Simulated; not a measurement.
**As2 (triplet): correlated methods under varied settings**

What do other methods and options give for As2 (triplet) at this geometry, and how long do they take?

Computed with an electronic-structure code, Gaussian basis. Level: the settings change from run to run.

11 further runs of the same task are left out: 5 that didn't finish, 6 set aside as unsound or not needed.

### Step 1. The system

The geometry is a PBE0/def2-TZVP stationary point (not a proven minimum) of the parent state, kept for this charge and spin. No spin-orbit coupling is included. The filled d shell of As may be among the frozen orbitals whatever the setting's name suggests; the logs give the count.

2 atoms, charge 0, spin multiplicity 3.

Atoms are counted from 1 here; the program's logs count them from 0.

Bond lengths: As1–As2 2.089 Å.

### Step 2. CASSCF(8,7)/def2-SVP

The input, in.yaml:

```yaml
crystal:
  periodic: [false, false, false]
  atoms:
    - {symbol: As, position_ang: [0.000000, 0.000000, 0.000000]}
    - {symbol: As, position_ang: [0.000000, 0.000000, 2.089000]}
basis:
  gaussian: {orbitals: def2-SVP}
magnetization: {spin_polarized: false, initial_magnetization: 2}
correlation: {active_space: {window: {electrons: 8, orbitals: 7}, states: [{multiplicity: 3, weights: [1, 1, 0.5]}]}}
scf: {lower_state_search: off}
```

Run with:

```sh
$ dft run in.yaml --threads 1 --pin off --events-out ev --progress --plain --max-ram 2393MiB
```

Log:

```text
Functional definition: HF
  name "HF"
  cite "Fock, Z. Phys. 61, 126 (1930) doi:10.1007/BF01340294"
  parent pbe
  exchange = exact_x
  correlation = 0
these checks for a lower state are left out or cut short: stability, starts, cluster_reference, orbital_swaps, neighbouring_geometries, increment
974 factors; integrals over basis functions are off by at most 1.2e-7 eV
mean field evaluation 1: about -121573.0895 eV, gradient 5.1e0 eV
mean field evaluation 2: about -121573.2193 eV, gradient 5.3e0 eV
mean field evaluation 4: about -121573.4209 eV, gradient 8.3e-1 eV
mean field evaluation 8: about -121573.4251 eV, gradient 1.8e-3 eV
mean field -121573.42506460 eV, -4467.7409656970 hartree, gradient 2.8e-6 eV, S^2 2.000000; 0 other end points of the search recorded, 0 dependent functions left out
reference -121573.42506460 eV, -4467.7409656970 hartree; 34, 32 occupied and 30, 32 virtual orbitals, 974 factors
state -121576.42103914 eV, -4467.8510657304 hartree
state -121575.50087623 eV, -4467.8172503674 hartree
state -121575.50087623 eV, -4467.8172503674 hartree
an earlier search ended where averaged states of different weights were degenerate, so these states were given the mean of their weights and the orbitals were optimised with it
Total energy: -121575.86894140 eV, -4467.8307765126 hartree
Checks for a lower state left out: stability, starts, cluster_reference, orbital_swaps, neighbouring_geometries, increment
```

Wall time 11 s (1 thread of Intel Xeon at 2.50GHz, shared host).

From the report: 1,225 determinants; active occupations (of the averaged states) 1.99, 1.97, 1.46, 1.46, 0.55, 0.55, 0.03.

### Step 3. FCI/STO-3G

The input, in.yaml:

```yaml
crystal:
  periodic: [false, false, false]
  atoms:
    - {symbol: As, position_ang: [0.000000, 0.000000, 0.000000]}
    - {symbol: As, position_ang: [0.000000, 0.000000, 2.089000]}
basis:
  gaussian: {orbitals: STO-3G}
magnetization: {spin_polarized: false, initial_magnetization: 2}
correlation: {method: fci, electrons: valence}
scf: {lower_state_search: light}
```

The command is unchanged.

Log, cut to the lines that bear on the results:

```text
Functional definition: HF
  name "HF"
  cite "Fock, Z. Phys. 61, 126 (1930) doi:10.1007/BF01340294"
  parent pbe
[...]
429 factors; integrals over basis functions are off by at most 3.3e-8 eV
[...]
mean field -120233.51074140 eV, -4418.5000225459 hartree, gradient 2.3e-6 eV, S^2 2.000000; 13 other end points of the search recorded, 0 dependent functions left out
[...]
determinant -120233.51074140 eV, -4418.5000225459 hartree, with singles and doubles -120235.73601534 eV, -4418.5817998547 hartree
determinant -120232.68487982 eV, -4418.4696726926 hartree, with singles and doubles -120234.43889472 eV, -4418.5341315513 hartree
determinant -120231.93565877 eV, -4418.4421393266 hartree, with singles and doubles -120234.41462937 eV, -4418.5332398160 hartree
18 core orbitals not correlated: weight in the atoms' cores, before any rotation towards them, 1.000 or more for the frozen orbitals, at most 0.000 for the correlated occupied ones
reference -120233.51074140 eV, -4418.5000225459 hartree; 16, 14 occupied and 2, 4 virtual orbitals, 429 factors
state -120235.91403003 eV, -4418.5883417739 hartree
Total energy: -120235.91403003 eV, -4418.5883417739 hartree
```

It took 19 s on 1 thread of Intel Xeon at 2.50GHz, shared host.

From the report: 83,328 determinants, symmetry B1u.

### Step 4. MRCISD+Q(2,3)/STO-3G

Changes to in.yaml since step 3:

```diff
@@ -8,3 +8,2 @@
 magnetization: {spin_polarized: false, initial_magnetization: 2}
-correlation: {method: fci, electrons: valence}
-scf: {lower_state_search: light}
+correlation: {method: fic_mrcisd_q, electrons: outside_noble_gas, active_space: {window: {electrons: 2, orbitals: 3}, states: [{multiplicity: 3, weights: [0.5, 0.5]}], root: 1}}
```

The command is unchanged.

Log, cut to the lines that bear on the results:

```text
Functional definition: HF
  name "HF"
  cite "Fock, Z. Phys. 61, 126 (1930) doi:10.1007/BF01340294"
  parent pbe
[...]
429 factors; integrals over basis functions are off by at most 3.3e-8 eV
[...]
mean field -120233.51074140 eV, -4418.5000225459 hartree, gradient 2.3e-6 eV, S^2 2.000000; 13 other end points of the search recorded, 0 dependent functions left out
reference -120233.51074140 eV, -4418.5000225459 hartree; 34, 32 occupied and 2, 4 virtual orbitals, 429 factors
state -120233.51046483 eV, -4418.5000123822 hartree
state -120232.68467780 eV, -4418.4696652685 hartree
contracted CI cycle   1: correlation 0.00000000 eV, 0.0000000000 hartree, residual 6.38e0 eV
contracted CI cycle   2: correlation -1.59186164 eV, -0.0584998364 hartree, residual 1.69e0 eV
contracted CI cycle   3: correlation -1.89450004 eV, -0.0696215924 hartree, residual 1.17e0 eV
[...]
contracted CI cycle   7: correlation -1.69859496 eV, -0.0624222135 hartree, residual 4.71e-2 eV
contracted CI cycle   8: correlation -1.69870069 eV, -0.0624260989 hartree, residual 1.06e-2 eV
contracted CI cycle   9: correlation -1.69870633 eV, -0.0624263062 hartree, residual 2.66e-3 eV
contracted CI cycle  10: correlation -1.69870666 eV, -0.0624263184 hartree, residual 8.80e-4 eV
contracted CI cycle  11: correlation -1.69870670 eV, -0.0624263197 hartree, residual 3.63e-4 eV
contracted CI cycle  12: correlation -1.69870671 eV, -0.0624263201 hartree, residual 1.82e-4 eV
contracted CI cycle  13: correlation -1.69870671 eV, -0.0624263202 hartree, residual 1.15e-4 eV
contracted CI cycle  14: correlation -1.69870671 eV, -0.0624263202 hartree, residual 6.46e-5 eV
contracted CI cycle  15: correlation -1.69870671 eV, -0.0624263202 hartree, residual 1.16e-5 eV
state -120232.68467780 eV, -4418.4696652685 hartree; corrected -120234.77233798 eV, -4418.5463853650 hartree
Total energy: -120234.77233798 eV, -4418.5463853650 hartree
```

Wall time 14 s (1 thread of Intel Xeon at 2.50GHz, shared host).

From the report: 2 determinants; active occupations (of the averaged states) 1.00, 0.50, 0.50.

### Step 5. MP2 on UHF/cc-pVDZ

The input, in.yaml:

```yaml
crystal:
  periodic: [false, false, false]
  atoms:
    - {symbol: As, position_ang: [0.000000, 0.000000, 0.000000]}
    - {symbol: As, position_ang: [0.000000, 0.000000, 2.089000]}
basis:
  gaussian: {orbitals: cc-pVDZ}
magnetization: {spin_polarized: true, initial_magnetization: 2}
correlation: {method: mp2, electrons: outside_noble_gas}
output: {forces: true}
```

Launched as before.

Log, cut to the lines that bear on the results:

```text
Functional definition: HF
  name "HF"
  cite "Fock, Z. Phys. 61, 126 (1930) doi:10.1007/BF01340294"
  parent pbe
[...]
658 factors; integrals over basis functions are off by at most 7.3e-4 eV
[...]
mean field -121588.64119513 eV, -4468.3001481800 hartree, gradient 1.8e-6 eV, S^2 2.323761; 15 other end points of the search recorded, 0 dependent functions left out
28 core orbitals not correlated: weight in the atoms' cores, before any rotation towards them, 0.999 or more for the frozen orbitals, at most 0.000 for the correlated occupied ones
reference -121588.64119513 eV, -4468.3001481800 hartree; 6, 4 occupied and 20, 22 virtual orbitals, 658 factors
second order -3.87537690 eV of doubles, -0.00000000 eV of singles
[...]
Total energy: -121592.51657203 eV, -4468.4425656544 hartree
Atom 0 at     0.000000     0.000000     0.000000 Å, force    -0.000000     0.000000    -3.969029 eV/Å
Atom 1 at     0.000000     0.000000     2.089000 Å, force     0.000000     0.000000     3.969029 eV/Å
Dipole moment:    -0.000000    -0.000000    -0.002462 e Å
```

Wall time 33 s (1 thread of Intel Xeon at 2.50GHz, shared host).

From the report: ⟨S²⟩ of the determinant 2.324 (pure triplet: 2.00).

### Step 6. CASSCF(4,4)/cc-pVDZ

The input, in.yaml:

```yaml
crystal:
  periodic: [false, false, false]
  atoms:
    - {symbol: As, position_ang: [0.000000, 0.000000, 0.000000]}
    - {symbol: As, position_ang: [0.000000, 0.000000, 2.089000]}
basis:
  gaussian: {orbitals: cc-pVDZ}
magnetization: {spin_polarized: false, initial_magnetization: 2}
correlation: {active_space: {window: {electrons: 4, orbitals: 4}}}
```

Launched as before.

Log:

```text
Functional definition: HF
  name "HF"
  cite "Fock, Z. Phys. 61, 126 (1930) doi:10.1007/BF01340294"
  parent pbe
  exchange = exact_x
  correlation = 0
658 factors; integrals over basis functions are off by at most 7.3e-4 eV
mean field evaluation 1: about -121586.8061 eV, gradient 4.9e0 eV
mean field evaluation 2: about -121586.8083 eV, gradient 4.9e0 eV
mean field evaluation 4: about -121587.0036 eV, gradient 3.8e-1 eV
mean field evaluation 8: about -121587.0048 eV, gradient 2.2e-2 eV
mean field evaluation 16: about -121587.0048 eV, gradient 6.9e-5 eV
mean field evaluation 32: about -121588.3786 eV, gradient 2.6e-6 eV
mean field evaluation 64: about -121587.7229 eV, gradient 3.4e0 eV
mean field evaluation 96: about -121588.1242 eV, gradient 2.8e0 eV
mean field -121588.37858481 eV, -4468.2904974288 hartree, gradient 2.6e-6 eV, S^2 2.000000; 14 other end points of the search recorded, 0 dependent functions left out
reference -121588.37858481 eV, -4468.2904974288 hartree; 34, 32 occupied and 20, 22 virtual orbitals, 658 factors
state -121589.36073925 eV, -4468.3265909385 hartree
Total energy: -121589.36073925 eV, -4468.3265909385 hartree
```

Wall time 24 s (1 thread of Intel Xeon at 2.50GHz, shared host).

From the report: 36 determinants; active occupations 1.43, 1.43, 0.57, 0.57.

### Step 7. NEVPT2(4,8)/cc-pVDZ

Changes to in.yaml since step 6:

```diff
@@ -8,2 +8,2 @@
 magnetization: {spin_polarized: false, initial_magnetization: 2}
-correlation: {active_space: {window: {electrons: 4, orbitals: 4}}}
+correlation: {method: sc_nevpt2, electrons: outside_noble_gas, active_space: {window: {electrons: 4, orbitals: 8}}}
```

Launched as before.

Log, cut to the lines that bear on the results:

```text
Functional definition: HF
  name "HF"
  cite "Fock, Z. Phys. 61, 126 (1930) doi:10.1007/BF01340294"
  parent pbe
[...]
658 factors; integrals over basis functions are off by at most 7.3e-4 eV
[...]
mean field -121588.37858481 eV, -4468.2904974288 hartree, gradient 1.8e-6 eV, S^2 2.000000; 14 other end points of the search recorded, 0 dependent functions left out
reference -121588.37858481 eV, -4468.2904974288 hartree; 34, 32 occupied and 20, 22 virtual orbitals, 658 factors
state -121589.61310544 eV, -4468.3358652252 hartree
state -121589.61310544 eV, -4468.3358652252 hartree; corrected -121593.39040906 eV, -4468.4746785729 hartree
state -121589.57896252 eV, -4468.3346104958 hartree
state -121589.57896252 eV, -4468.3346104958 hartree; corrected -121593.37406527 eV, -4468.4740779494 hartree
state -121589.61310544 eV, -4468.3358652252 hartree; corrected -121593.39040906 eV, -4468.4746785729 hartree
state -121589.25324459 eV, -4468.3226405828 hartree
state -121589.25324459 eV, -4468.3226405828 hartree; corrected -121592.59743798 eV, -4468.4455374229 hartree
state -121589.61310544 eV, -4468.3358652252 hartree; corrected -121593.39040906 eV, -4468.4746785729 hartree
the orbitals are reached from a further start. From the first start the search ends at -121589.57852423 eV, -4468.3345943892 hartree
Total energy: -121593.39040906 eV, -4468.4746785729 hartree
```

Run time: 88 s. Hardware: 1 thread of Intel Xeon at 2.50GHz, shared host.

From the report: 96 determinants; active occupations 1.42, 1.42, 0.57, 0.57, 0.00, 0.00, 0.00, 0.00.

### Step 8. All runs side by side

```tsv
level	correlated	functions	energy (eV)	time
CASSCF(8,7)/def2-SVP (mean of several states)		64	-121575.8689	11 s
FCI/STO-3G	valence	36	-120235.9140	19 s
MRCISD+Q(2,3)/STO-3G (excited root 1 of an average)	outside noble gas	36	-120234.7723	14 s
MP2 on UHF/cc-pVDZ	outside noble gas	54	-121592.5166	33 s
CASSCF(4,4)/cc-pVDZ		54	-121589.3607	24 s
NEVPT2(4,8)/cc-pVDZ	outside noble gas	54	-121593.3904	88 s
```

### Step 9. Summary of results

```
quantity                                                value
    runs                                                    6
quickest  CASSCF(8,7)/def2-SVP (mean of several states), 11 s
 slowest                            NEVPT2(4,8)/cc-pVDZ, 88 s
```

What this shows: Total energies in different bases, with other cores or another treatment of relativity can't be set against each other. NEVPT2(4,8)/cc-pVDZ took 8 times as long as CASSCF(8,7)/def2-SVP (mean of several states); the jobs differ in more than the method.
